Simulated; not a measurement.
# GaH₄+ (singlet): PBE, r2SCAN, PBE0, B3LYP, wB97M-V, B2PLYP, RPA-PBE over displaced geometries, cc-pVTZ

Aim: run GaH₄+ (singlet) with these functionals over displaced geometries, and hold them against the top wave-function level at the same points.

The runs use an electronic-structure code, Gaussian basis; cc-pVTZ, all electrons in the functionals, frozen cores in the correlation of double hybrids and RPA.

The runs, in order: PBE, r2SCAN, PBE0, B3LYP, wB97M-V, B2PLYP, RPA-PBE, at charge 1, singlet; displaced geometry v1; displaced geometry v2.

14 further runs of the same task are left out: 3 for a known fault of the program, 5 that didn't finish, 6 set aside as unsound or not needed.

### Step 1. The geometry

The geometry is a PBE0/def2-TZVP stationary point (not a proven minimum). No spin-orbit coupling is included. The filled d shell of Ga may be among the frozen orbitals whatever the setting's name suggests; the logs give the count.

5 atoms, charge 1, spin multiplicity 1.

Atoms are counted from 1 here; the program's logs count them from 0.

Bond lengths: Ga1–H2 1.527 Å, Ga1–H4 1.527 Å, H3–H5 0.765 Å. Angles: H2–Ga1–H4 169.3°.

No dispersion term is added; wB97M-V holds VV10 nonlocal correlation. B3LYP takes the VWN-RPA correlation.

The geometry shown and the zero of energy belong to the point charge 1, singlet. The yardstick, RCCSDT(Q), and other wave-function levels (R restricted, U unrestricted, valence and pair active spaces) come from earlier runs.

### Step 2. PBE, charge 1, singlet

in.yaml

```yaml
crystal:
  periodic: [false, false, false]
  atoms:
    - {symbol: Ga, position_ang: [0.000000, 0.000000, -0.055194]}
    - {symbol: H, position_ang: [0.000000, 1.520673, -0.197915]}
    - {symbol: H, position_ang: [0.000000, 0.382522, 2.106890]}
    - {symbol: H, position_ang: [0.000000, -1.520673, -0.197915]}
    - {symbol: H, position_ang: [0.000000, -0.382522, 2.106890]}
basis:
  gaussian: {orbitals: cc-pVTZ}
total_charge: 1
hamiltonian: {xc: {name: PBE}}
output: {orbitals: {seedname: orbitals}}
```

The run is started by

```
> dft run in.yaml --threads 1 --pin off --events-out ev --progress --plain --max-ram 2393MiB
```

The log of the run:

```text
Functional definition: PBE
  name "PBE"
  cite "Perdew, Burke & Ernzerhof, Phys. Rev. Lett. 77, 3865 (1996) doi:10.1103/PhysRevLett.77.3865"
  parent pbe
  parameter kappa = 0.804
  parameter beta = 0.06672455060314922
  exchange = pbe_x(kappa = kappa, mu = beta*pi^2/3)
  correlation = pbe_c(beta = beta)
603 factors; their error is unknown
mean field evaluation 1: about -52425.1868 eV, gradient 2.5e1 eV
mean field evaluation 2: about -52425.6566 eV, gradient 2.5e1 eV
mean field evaluation 4: about -52426.6583 eV, gradient 4.7e-1 eV
mean field evaluation 8: about -52426.6504 eV, gradient 8.9e-3 eV
mean field -52426.65038100 eV, -1926.6438654418 hartree, gradient 2.4e-5 eV, S^2 0.000000; 0 other end points of the search recorded, 0 dependent functions left out
reference -52426.65042004 eV, -1926.6438668766 hartree; 17, 17 occupied and 82, 82 virtual orbitals, 603 factors
Total energy: -52426.65042004 eV, -1926.6438668766 hartree
```

Wall time 1.1 s (1 thread of Arm Neoverse V2, shared host).

### Step 3. PBE, displaced geometry v1

in.yaml

```yaml
crystal:
  periodic: [false, false, false]
  atoms:
    - {symbol: Ga, position_ang: [0.001467, -0.000053, -0.052948]}
    - {symbol: H, position_ang: [0.000634, 1.504477, -0.206822]}
    - {symbol: H, position_ang: [0.048598, 0.425636, 2.055370]}
    - {symbol: H, position_ang: [-0.054179, -1.540373, -0.219633]}
    - {symbol: H, position_ang: [-0.096563, -0.386043, 2.033683]}
basis:
  gaussian: {orbitals: cc-pVTZ}
total_charge: 1
hamiltonian: {xc: {name: PBE}}
output: {orbitals: {seedname: orbitals}}
```

Same command.

The log of the run, cut to the lines that bear on the results:

```text
Functional definition: PBE
  name "PBE"
  cite "Perdew, Burke & Ernzerhof, Phys. Rev. Lett. 77, 3865 (1996) doi:10.1103/PhysRevLett.77.3865"
  parent pbe
[...]
603 factors; their error is unknown
[...]
mean field -52426.59812936 eV, -1926.6419452294 hartree, gradient 6.5e-5 eV, S^2 0.000000; 0 other end points of the search recorded, 0 dependent functions left out
reference -52426.59816832 eV, -1926.6419466613 hartree; 17, 17 occupied and 82, 82 virtual orbitals, 603 factors
Total energy: -52426.59816832 eV, -1926.6419466613 hartree
```

Wall time 0.99 s (1 thread of Arm Neoverse V2, shared host).

From charge 1, singlet: +0.052 eV.

### Step 4. PBE, displaced geometry v2

in.yaml

```yaml
crystal:
  periodic: [false, false, false]
  atoms:
    - {symbol: Ga, position_ang: [0.005008, 0.002644, -0.054584]}
    - {symbol: H, position_ang: [-0.159866, 1.531690, -0.185711]}
    - {symbol: H, position_ang: [-0.083245, 0.361116, 2.110914]}
    - {symbol: H, position_ang: [-0.000137, -1.597349, -0.175677]}
    - {symbol: H, position_ang: [-0.103196, -0.478331, 2.026245]}
basis:
  gaussian: {orbitals: cc-pVTZ}
total_charge: 1
hamiltonian: {xc: {name: PBE}}
output: {orbitals: {seedname: orbitals}}
```

Same command.

The log of the run, cut to the lines that bear on the results:

```text
Functional definition: PBE
  name "PBE"
  cite "Perdew, Burke & Ernzerhof, Phys. Rev. Lett. 77, 3865 (1996) doi:10.1103/PhysRevLett.77.3865"
  parent pbe
[...]
603 factors; their error is unknown
[...]
mean field -52426.53181083 eV, -1926.6395080685 hartree, gradient 6.8e-5 eV, S^2 0.000000; 0 other end points of the search recorded, 0 dependent functions left out
reference -52426.53184985 eV, -1926.6395095023 hartree; 17, 17 occupied and 82, 82 virtual orbitals, 603 factors
Total energy: -52426.53184985 eV, -1926.6395095023 hartree
```

It took 0.99 s on 1 thread of Arm Neoverse V2, shared host.

From charge 1, singlet: +0.119 eV.

### Step 5. r2SCAN, charge 1, singlet

in.yaml

```yaml
crystal:
  periodic: [false, false, false]
  atoms:
    - {symbol: Ga, position_ang: [0.000000, 0.000000, -0.055194]}
    - {symbol: H, position_ang: [0.000000, 1.520673, -0.197915]}
    - {symbol: H, position_ang: [0.000000, 0.382522, 2.106890]}
    - {symbol: H, position_ang: [0.000000, -1.520673, -0.197915]}
    - {symbol: H, position_ang: [0.000000, -0.382522, 2.106890]}
basis:
  gaussian: {orbitals: cc-pVTZ}
total_charge: 1
hamiltonian: {xc: {name: r2SCAN}}
output: {forces: true}
```

Launched as before.

The log of the run, cut to the lines that bear on the results:

```text
Functional definition: r2SCAN
  name "r2SCAN"
  cite "Furness, Kaplan, Ning, Perdew & Sun, J. Phys. Chem. Lett. 11, 8208 (2020) doi:10.1021/acs.jpclett.0c02405"
  cite "Furness, Kaplan, Ning, Perdew & Sun, J. Phys. Chem. Lett. 11, 9248 (2020) doi:10.1021/acs.jpclett.0c03077"
  parent r2scan
[...]
603 factors; their error is unknown
[...]
Atom 1 at     0.000000     1.520673    -0.197915 Å, force    -0.000000    -0.112870    -0.001658 eV/Å
Atom 2 at     0.000000     0.382522     2.106890 Å, force     0.000000    -0.110339    -0.009292 eV/Å
Atom 3 at     0.000000    -1.520673    -0.197915 Å, force    -0.000000     0.112870    -0.001658 eV/Å
Atom 4 at     0.000000    -0.382522     2.106890 Å, force    -0.000000     0.110339    -0.009292 eV/Å
Dipole moment:     0.000000    -0.000000     0.233917 e Å
```

It took 2.5 s on 1 thread of Arm Neoverse V2, shared host.

### Step 6. r2SCAN, displaced geometry v1

in.yaml

```yaml
crystal:
  periodic: [false, false, false]
  atoms:
    - {symbol: Ga, position_ang: [0.001467, -0.000053, -0.052948]}
    - {symbol: H, position_ang: [0.000634, 1.504477, -0.206822]}
    - {symbol: H, position_ang: [0.048598, 0.425636, 2.055370]}
    - {symbol: H, position_ang: [-0.054179, -1.540373, -0.219633]}
    - {symbol: H, position_ang: [-0.096563, -0.386043, 2.033683]}
basis:
  gaussian: {orbitals: cc-pVTZ}
total_charge: 1
hamiltonian: {xc: {name: r2SCAN}}
output: {forces: true}
```

Same command.

The log of the run, cut to the lines that bear on the results:

```text
Functional definition: r2SCAN
  name "r2SCAN"
  cite "Furness, Kaplan, Ning, Perdew & Sun, J. Phys. Chem. Lett. 11, 8208 (2020) doi:10.1021/acs.jpclett.0c02405"
  cite "Furness, Kaplan, Ning, Perdew & Sun, J. Phys. Chem. Lett. 11, 9248 (2020) doi:10.1021/acs.jpclett.0c03077"
  parent r2scan
[...]
603 factors; their error is unknown
[...]
Atom 1 at     0.000634     1.504477    -0.206822 Å, force     0.055715     0.152566    -0.057172 eV/Å
Atom 2 at     0.048598     0.425636     2.055370 Å, force    -0.309717    -1.600265    -0.033567 eV/Å
Atom 3 at    -0.054179    -1.540373    -0.219633 Å, force     0.055853     0.469456     0.038343 eV/Å
Atom 4 at    -0.096563    -0.386043     2.033683 Å, force     0.314987     1.570527     0.101341 eV/Å
Dipole moment:     0.006660     0.004099     0.274491 e Å
```

Wall time 2.6 s (1 thread of Arm Neoverse V2, shared host).

From charge 1, singlet: +0.066 eV.

### Step 7. r2SCAN, displaced geometry v2

in.yaml

```yaml
crystal:
  periodic: [false, false, false]
  atoms:
    - {symbol: Ga, position_ang: [0.005008, 0.002644, -0.054584]}
    - {symbol: H, position_ang: [-0.159866, 1.531690, -0.185711]}
    - {symbol: H, position_ang: [-0.083245, 0.361116, 2.110914]}
    - {symbol: H, position_ang: [-0.000137, -1.597349, -0.175677]}
    - {symbol: H, position_ang: [-0.103196, -0.478331, 2.026245]}
basis:
  gaussian: {orbitals: cc-pVTZ}
total_charge: 1
hamiltonian: {xc: {name: r2SCAN}}
output: {forces: true}
```

Launched as before.

The log of the run, cut to the lines that bear on the results:

```text
Functional definition: r2SCAN
  name "r2SCAN"
  cite "Furness, Kaplan, Ning, Perdew & Sun, J. Phys. Chem. Lett. 11, 8208 (2020) doi:10.1021/acs.jpclett.0c02405"
  cite "Furness, Kaplan, Ning, Perdew & Sun, J. Phys. Chem. Lett. 11, 9248 (2020) doi:10.1021/acs.jpclett.0c03077"
  parent r2scan
[...]
603 factors; their error is unknown
[...]
Atom 1 at    -0.159866     1.531690    -0.185711 Å, force     0.177124    -0.320775    -0.033033 eV/Å
Atom 2 at    -0.083245     0.361116     2.110914 Å, force    -0.049873    -2.001781    -0.230634 eV/Å
Atom 3 at    -0.000137    -1.597349    -0.175677 Å, force     0.133969     1.171182    -0.015746 eV/Å
Atom 4 at    -0.103196    -0.478331     2.026245 Å, force     0.069984     2.020090     0.256060 eV/Å
Dipole moment:     0.015390     0.003313     0.256271 e Å
```

Wall time 2.6 s (1 thread of Arm Neoverse V2, shared host).

From charge 1, singlet: +0.164 eV.

### Step 8. PBE0, charge 1, singlet

in.yaml

```yaml
crystal:
  periodic: [false, false, false]
  atoms:
    - {symbol: Ga, position_ang: [0.000000, 0.000000, -0.055194]}
    - {symbol: H, position_ang: [0.000000, 1.520673, -0.197915]}
    - {symbol: H, position_ang: [0.000000, 0.382522, 2.106890]}
    - {symbol: H, position_ang: [0.000000, -1.520673, -0.197915]}
    - {symbol: H, position_ang: [0.000000, -0.382522, 2.106890]}
basis:
  gaussian: {orbitals: cc-pVTZ}
total_charge: 1
hamiltonian: {xc: {name: PBE0}}
output: {forces: true, orbitals: {seedname: orbitals}}
```

Launched as before.

The log of the run, cut to the lines that bear on the results:

```text
Functional definition: PBE0
  name "PBE0"
  cite "Adamo & Barone, J. Chem. Phys. 110, 6158 (1999) doi:10.1063/1.478522"
  cite "Perdew, Burke & Ernzerhof, Phys. Rev. Lett. 77, 3865 (1996) doi:10.1103/PhysRevLett.77.3865"
  parent pbe
[...]
640 factors; their error is unknown
[...]
mean field -52427.88139759 eV, -1926.6891044670 hartree, gradient 2.6e-5 eV, S^2 0.000000; 0 other end points of the search recorded, 0 dependent functions left out
[...]
Atom 1 at     0.000000     1.520673    -0.197915 Å, force    -0.000000    -0.001753    -0.000655 eV/Å
Atom 2 at     0.000000     0.382522     2.106890 Å, force     0.000000    -0.006089     0.010330 eV/Å
Atom 3 at     0.000000    -1.520673    -0.197915 Å, force    -0.000000     0.001753    -0.000655 eV/Å
Atom 4 at     0.000000    -0.382522     2.106890 Å, force    -0.000000     0.006089     0.010330 eV/Å
Dipole moment:     0.000000    -0.000000     0.223556 e Å
```

It took 1.7 s on 1 thread of Arm Neoverse V2, shared host.

### Step 9. PBE0, displaced geometry v1

in.yaml

```yaml
crystal:
  periodic: [false, false, false]
  atoms:
    - {symbol: Ga, position_ang: [0.001467, -0.000053, -0.052948]}
    - {symbol: H, position_ang: [0.000634, 1.504477, -0.206822]}
    - {symbol: H, position_ang: [0.048598, 0.425636, 2.055370]}
    - {symbol: H, position_ang: [-0.054179, -1.540373, -0.219633]}
    - {symbol: H, position_ang: [-0.096563, -0.386043, 2.033683]}
basis:
  gaussian: {orbitals: cc-pVTZ}
total_charge: 1
hamiltonian: {xc: {name: PBE0}}
output: {forces: true, orbitals: {seedname: orbitals}}
```

Same command.

The log of the run, cut to the lines that bear on the results:

```text
Functional definition: PBE0
  name "PBE0"
  cite "Adamo & Barone, J. Chem. Phys. 110, 6158 (1999) doi:10.1063/1.478522"
  cite "Perdew, Burke & Ernzerhof, Phys. Rev. Lett. 77, 3865 (1996) doi:10.1103/PhysRevLett.77.3865"
  parent pbe
[...]
640 factors; their error is unknown
[...]
mean field -52427.81849672 eV, -1926.6867929026 hartree, gradient 1.4e-5 eV, S^2 0.000000; 0 other end points of the search recorded, 0 dependent functions left out
[...]
Atom 1 at     0.000634     1.504477    -0.206822 Å, force     0.055151     0.267404    -0.056769 eV/Å
Atom 2 at     0.048598     0.425636     2.055370 Å, force    -0.296291    -1.519052    -0.012978 eV/Å
Atom 3 at    -0.054179    -1.540373    -0.219633 Å, force     0.051270     0.364630     0.038025 eV/Å
Atom 4 at    -0.096563    -0.386043     2.033683 Å, force     0.300339     1.488769     0.125787 eV/Å
Dipole moment:     0.007269     0.004019     0.264833 e Å
```

It took 1.7 s on 1 thread of Arm Neoverse V2, shared host.

From charge 1, singlet: +0.063 eV.

### Step 10. PBE0, displaced geometry v2

in.yaml

```yaml
crystal:
  periodic: [false, false, false]
  atoms:
    - {symbol: Ga, position_ang: [0.005008, 0.002644, -0.054584]}
    - {symbol: H, position_ang: [-0.159866, 1.531690, -0.185711]}
    - {symbol: H, position_ang: [-0.083245, 0.361116, 2.110914]}
    - {symbol: H, position_ang: [-0.000137, -1.597349, -0.175677]}
    - {symbol: H, position_ang: [-0.103196, -0.478331, 2.026245]}
basis:
  gaussian: {orbitals: cc-pVTZ}
total_charge: 1
hamiltonian: {xc: {name: PBE0}}
output: {forces: true, orbitals: {seedname: orbitals}}
```

Same command.

The log of the run, cut to the lines that bear on the results:

```text
Functional definition: PBE0
  name "PBE0"
  cite "Adamo & Barone, J. Chem. Phys. 110, 6158 (1999) doi:10.1063/1.478522"
  cite "Perdew, Burke & Ernzerhof, Phys. Rev. Lett. 77, 3865 (1996) doi:10.1103/PhysRevLett.77.3865"
  parent pbe
[...]
640 factors; their error is unknown
[...]
mean field -52427.73271291 eV, -1926.6836404059 hartree, gradient 1.3e-5 eV, S^2 0.000000; 0 other end points of the search recorded, 0 dependent functions left out
[...]
Atom 1 at    -0.159866     1.531690    -0.185711 Å, force     0.164613    -0.218907    -0.031146 eV/Å
Atom 2 at    -0.083245     0.361116     2.110914 Å, force    -0.049535    -1.928433    -0.208950 eV/Å
Atom 3 at    -0.000137    -1.597349    -0.175677 Å, force     0.132017     1.085364    -0.009556 eV/Å
Atom 4 at    -0.103196    -0.478331     2.026245 Å, force     0.066536     1.940615     0.277395 eV/Å
Dipole moment:     0.017416     0.003490     0.245711 e Å
```

It took 1.6 s on 1 thread of Arm Neoverse V2, shared host.

From charge 1, singlet: +0.149 eV.

Orbitals, density, ELF and potential are computed afterwards from the orbital file.

Frontier orbitals at PBE0/cc-pVTZ, with the share of their density that lies nearest to each atom:

```tsv
orbital	energy (eV)	lies on
HOMO-1	-17.66	Ga1 24 %; H2, H3, H5 about 21 % each; H4 12 %
HOMO	-16.04	H4 46 %; H2 37 %; Ga1 14 %
LUMO	-8.13	Ga1 62 %; H2, H4 about 14 % each
```

ELF in a plane through or near 5 of the atoms.

Ten even steps from '0' (0.00) to '9' (1.00):
```
0000000000000000000000000000
0000000000000000000000000000
0000000000000000000000000000
0000000023331000000000000000
0000014899998420000000000000
0000169999999750000000000000
0000499999999750026885100000
0000589999998631389999720000
0000367763222212799999961000
0000123213664113899999982000
0000011115645212799999980000
0000013322212222489999940000
0000036888889983025898400000
0000048999999996000110000000
0000027999999997200000000000
0000003799999996100000000000
0000000146888540000000000000
0000000000000000000000000000
0000000000000000000000000000
0000000000000000000000000000
```
The map spans 7.9 Å across and 8.5 Å up, centred on the molecule. Atoms in the plane (x, y in Å): Ga1 (-0.8, -0.1), H2 (-1.1, 1.5), H3 (1.3, 0.6), H4 (-0.7, -1.7), H5 (1.3, -0.3).

On the surface of density 0.002 e/bohr³ the electrostatic potential runs from 5.28 to 9.19 V.

### Step 11. B3LYP, charge 1, singlet

in.yaml

```yaml
crystal:
  periodic: [false, false, false]
  atoms:
    - {symbol: Ga, position_ang: [0.000000, 0.000000, -0.055194]}
    - {symbol: H, position_ang: [0.000000, 1.520673, -0.197915]}
    - {symbol: H, position_ang: [0.000000, 0.382522, 2.106890]}
    - {symbol: H, position_ang: [0.000000, -1.520673, -0.197915]}
    - {symbol: H, position_ang: [0.000000, -0.382522, 2.106890]}
basis:
  gaussian: {orbitals: cc-pVTZ}
total_charge: 1
hamiltonian: {xc: {name: B3LYP}}
```

Same command.

The log of the run, cut to the lines that bear on the results:

```text
Functional definition: B3LYP
  name "B3LYP"
  cite "Stephens, Devlin, Chabalowski & Frisch, J. Phys. Chem. 98, 11623 (1994) doi:10.1021/j100096a001"
  cite "Becke, Phys. Rev. A 38, 3098 (1988) doi:10.1103/PhysRevA.38.3098"
  cite "Lee, Yang & Parr, Phys. Rev. B 37, 785 (1988) doi:10.1103/PhysRevB.37.785"
  cite "Vosko, Wilk & Nusair, Can. J. Phys. 58, 1200 (1980) doi:10.1139/p80-159"
[...]
632 factors; their error is unknown
[...]
mean field -52436.56683203 eV, -1927.0082882954 hartree, gradient 6.5e-5 eV, S^2 0.000000; 0 other end points of the search recorded, 0 dependent functions left out
reference -52436.56705048 eV, -1927.0082963235 hartree; 17, 17 occupied and 82, 82 virtual orbitals, 632 factors
Total energy: -52436.56705048 eV, -1927.0082963235 hartree
```

It took 1.4 s on 1 thread of Arm Neoverse V2, shared host.

### Step 12. B3LYP, displaced geometry v1

in.yaml

```yaml
crystal:
  periodic: [false, false, false]
  atoms:
    - {symbol: Ga, position_ang: [0.001467, -0.000053, -0.052948]}
    - {symbol: H, position_ang: [0.000634, 1.504477, -0.206822]}
    - {symbol: H, position_ang: [0.048598, 0.425636, 2.055370]}
    - {symbol: H, position_ang: [-0.054179, -1.540373, -0.219633]}
    - {symbol: H, position_ang: [-0.096563, -0.386043, 2.033683]}
basis:
  gaussian: {orbitals: cc-pVTZ}
total_charge: 1
hamiltonian: {xc: {name: B3LYP}}
```

The command is unchanged.

The log of the run, cut to the lines that bear on the results:

```text
Functional definition: B3LYP
  name "B3LYP"
  cite "Stephens, Devlin, Chabalowski & Frisch, J. Phys. Chem. 98, 11623 (1994) doi:10.1021/j100096a001"
  cite "Becke, Phys. Rev. A 38, 3098 (1988) doi:10.1103/PhysRevA.38.3098"
  cite "Lee, Yang & Parr, Phys. Rev. B 37, 785 (1988) doi:10.1103/PhysRevB.37.785"
  cite "Vosko, Wilk & Nusair, Can. J. Phys. 58, 1200 (1980) doi:10.1139/p80-159"
[...]
632 factors; their error is unknown
[...]
mean field -52436.48807533 eV, -1927.0053940403 hartree, gradient 2.4e-5 eV, S^2 0.000000; 0 other end points of the search recorded, 0 dependent functions left out
reference -52436.48829344 eV, -1927.0054020557 hartree; 17, 17 occupied and 82, 82 virtual orbitals, 632 factors
Total energy: -52436.48829344 eV, -1927.0054020557 hartree
```

It took 1.5 s on 1 thread of Arm Neoverse V2, shared host.

From charge 1, singlet: +0.079 eV.

### Step 13. B3LYP, displaced geometry v2

in.yaml

```yaml
crystal:
  periodic: [false, false, false]
  atoms:
    - {symbol: Ga, position_ang: [0.005008, 0.002644, -0.054584]}
    - {symbol: H, position_ang: [-0.159866, 1.531690, -0.185711]}
    - {symbol: H, position_ang: [-0.083245, 0.361116, 2.110914]}
    - {symbol: H, position_ang: [-0.000137, -1.597349, -0.175677]}
    - {symbol: H, position_ang: [-0.103196, -0.478331, 2.026245]}
basis:
  gaussian: {orbitals: cc-pVTZ}
total_charge: 1
hamiltonian: {xc: {name: B3LYP}}
```

Same command.

The log of the run, cut to the lines that bear on the results:

```text
Functional definition: B3LYP
  name "B3LYP"
  cite "Stephens, Devlin, Chabalowski & Frisch, J. Phys. Chem. 98, 11623 (1994) doi:10.1021/j100096a001"
  cite "Becke, Phys. Rev. A 38, 3098 (1988) doi:10.1103/PhysRevA.38.3098"
  cite "Lee, Yang & Parr, Phys. Rev. B 37, 785 (1988) doi:10.1103/PhysRevB.37.785"
  cite "Vosko, Wilk & Nusair, Can. J. Phys. 58, 1200 (1980) doi:10.1139/p80-159"
[...]
632 factors; their error is unknown
[...]
mean field -52436.40256346 eV, -1927.0022515371 hartree, gradient 2.1e-5 eV, S^2 0.000000; 0 other end points of the search recorded, 0 dependent functions left out
reference -52436.40278260 eV, -1927.0022595901 hartree; 17, 17 occupied and 82, 82 virtual orbitals, 632 factors
Total energy: -52436.40278260 eV, -1927.0022595901 hartree
```

Run time: 1.5 s. Hardware: 1 thread of Arm Neoverse V2, shared host.

From charge 1, singlet: +0.164 eV.

### Step 14. wB97M-V, charge 1, singlet

in.yaml

```yaml
crystal:
  periodic: [false, false, false]
  atoms:
    - {symbol: Ga, position_ang: [0.000000, 0.000000, -0.055194]}
    - {symbol: H, position_ang: [0.000000, 1.520673, -0.197915]}
    - {symbol: H, position_ang: [0.000000, 0.382522, 2.106890]}
    - {symbol: H, position_ang: [0.000000, -1.520673, -0.197915]}
    - {symbol: H, position_ang: [0.000000, -0.382522, 2.106890]}
basis:
  gaussian: {orbitals: cc-pVTZ}
total_charge: 1
hamiltonian: {xc: {name: wB97M-V}}
output: {forces: true, orbitals: {seedname: orbitals}}
```

Same command.

The log of the run, cut to the lines that bear on the results:

```text
Functional definition: wB97M-V
  name "wB97M-V"
  cite "Mardirossian & Head-Gordon, J. Chem. Phys. 144, 214110 (2016) doi:10.1063/1.4952647"
  cite "Becke, J. Chem. Phys. 107, 8554 (1997) doi:10.1063/1.475007"
  cite "Vydrov & Van Voorhis, J. Chem. Phys. 133, 244103 (2010) doi:10.1063/1.3521275"
  # Of w^i u^j: cxij and so on, Table III.
[...]
  gx(w, u) = 1 - cx + cx01*u + cx10*w
[...]
Atom 1 at     0.000000     1.520673    -0.197915 Å, force    -0.000000    -0.169030     0.011109 eV/Å
Atom 2 at     0.000000     0.382522     2.106890 Å, force    -0.000000    -0.263604     0.049738 eV/Å
Atom 3 at     0.000000    -1.520673    -0.197915 Å, force     0.000000     0.169030     0.011109 eV/Å
Atom 4 at     0.000000    -0.382522     2.106890 Å, force    -0.000000     0.263604     0.049738 eV/Å
Dipole moment:     0.000000    -0.000000     0.218202 e Å
```

Run time: 6.5 s. Hardware: 1 thread of Arm Neoverse V2, shared host.

[end of part 1 of 2]
